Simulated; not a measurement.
Crystal: CoMo.

```
CELL_PARAMETERS angstrom
2.69493 0.00000 0.00000
-1.34746 2.33388 0.00000
0.00000 0.00000 4.18362
ATOMIC_POSITIONS crystal
Mo 0.33333 0.66667 0.00000
Co 0.66667 0.33333 0.50000
```

The cell comes from a database or a generator and needn't be the stable form of this composition.

Alike in all runs: program unnamed; functional PBEsol; potentials or basis all-electron LAPW, scalar-relativistic; cutoff 276 eV; density cutoff 1106 eV; basis error allowed 0.001 eV/atom; k mesh 11 × 11 × 7; occupations fermi-dirac, width 0.05 eV.

The same cell was started in several ways:

```csv
start,free energy over the lowest (meV/atom),net moment (μB),site or absolute moments (μB),gap
"collinear spin, ferrimagnetic start of up to 1 μB",0.0,-0.52,Mo +0.05; Co -0.59,none (metal or under the smearing width)
"collinear spin, ferromagnetic start of up to 2 μB",0.0,0.52,Mo -0.05; Co +0.59,none (metal or under the smearing width)
no spin polarisation,2.2,-,-,none (metal or under the smearing width)
```

Allowing spin polarisation gains 2 meV/atom. A still lower state may exist.

Not every run made on this cell is shown here.

Run times: 3 timed runs behind this (PBEsol single point; inputs of 2 atoms) took 20 to 44 s of wall time each, on 2 threads of Arm Neoverse V1. Launch command: `dft run input.yaml --threads 2 --pin off --max-ram 6144MiB --backend cpu --events-out ev --progress --plain --runs-dir out`. The hosts were shared, so the times are rough. The program was a development build.
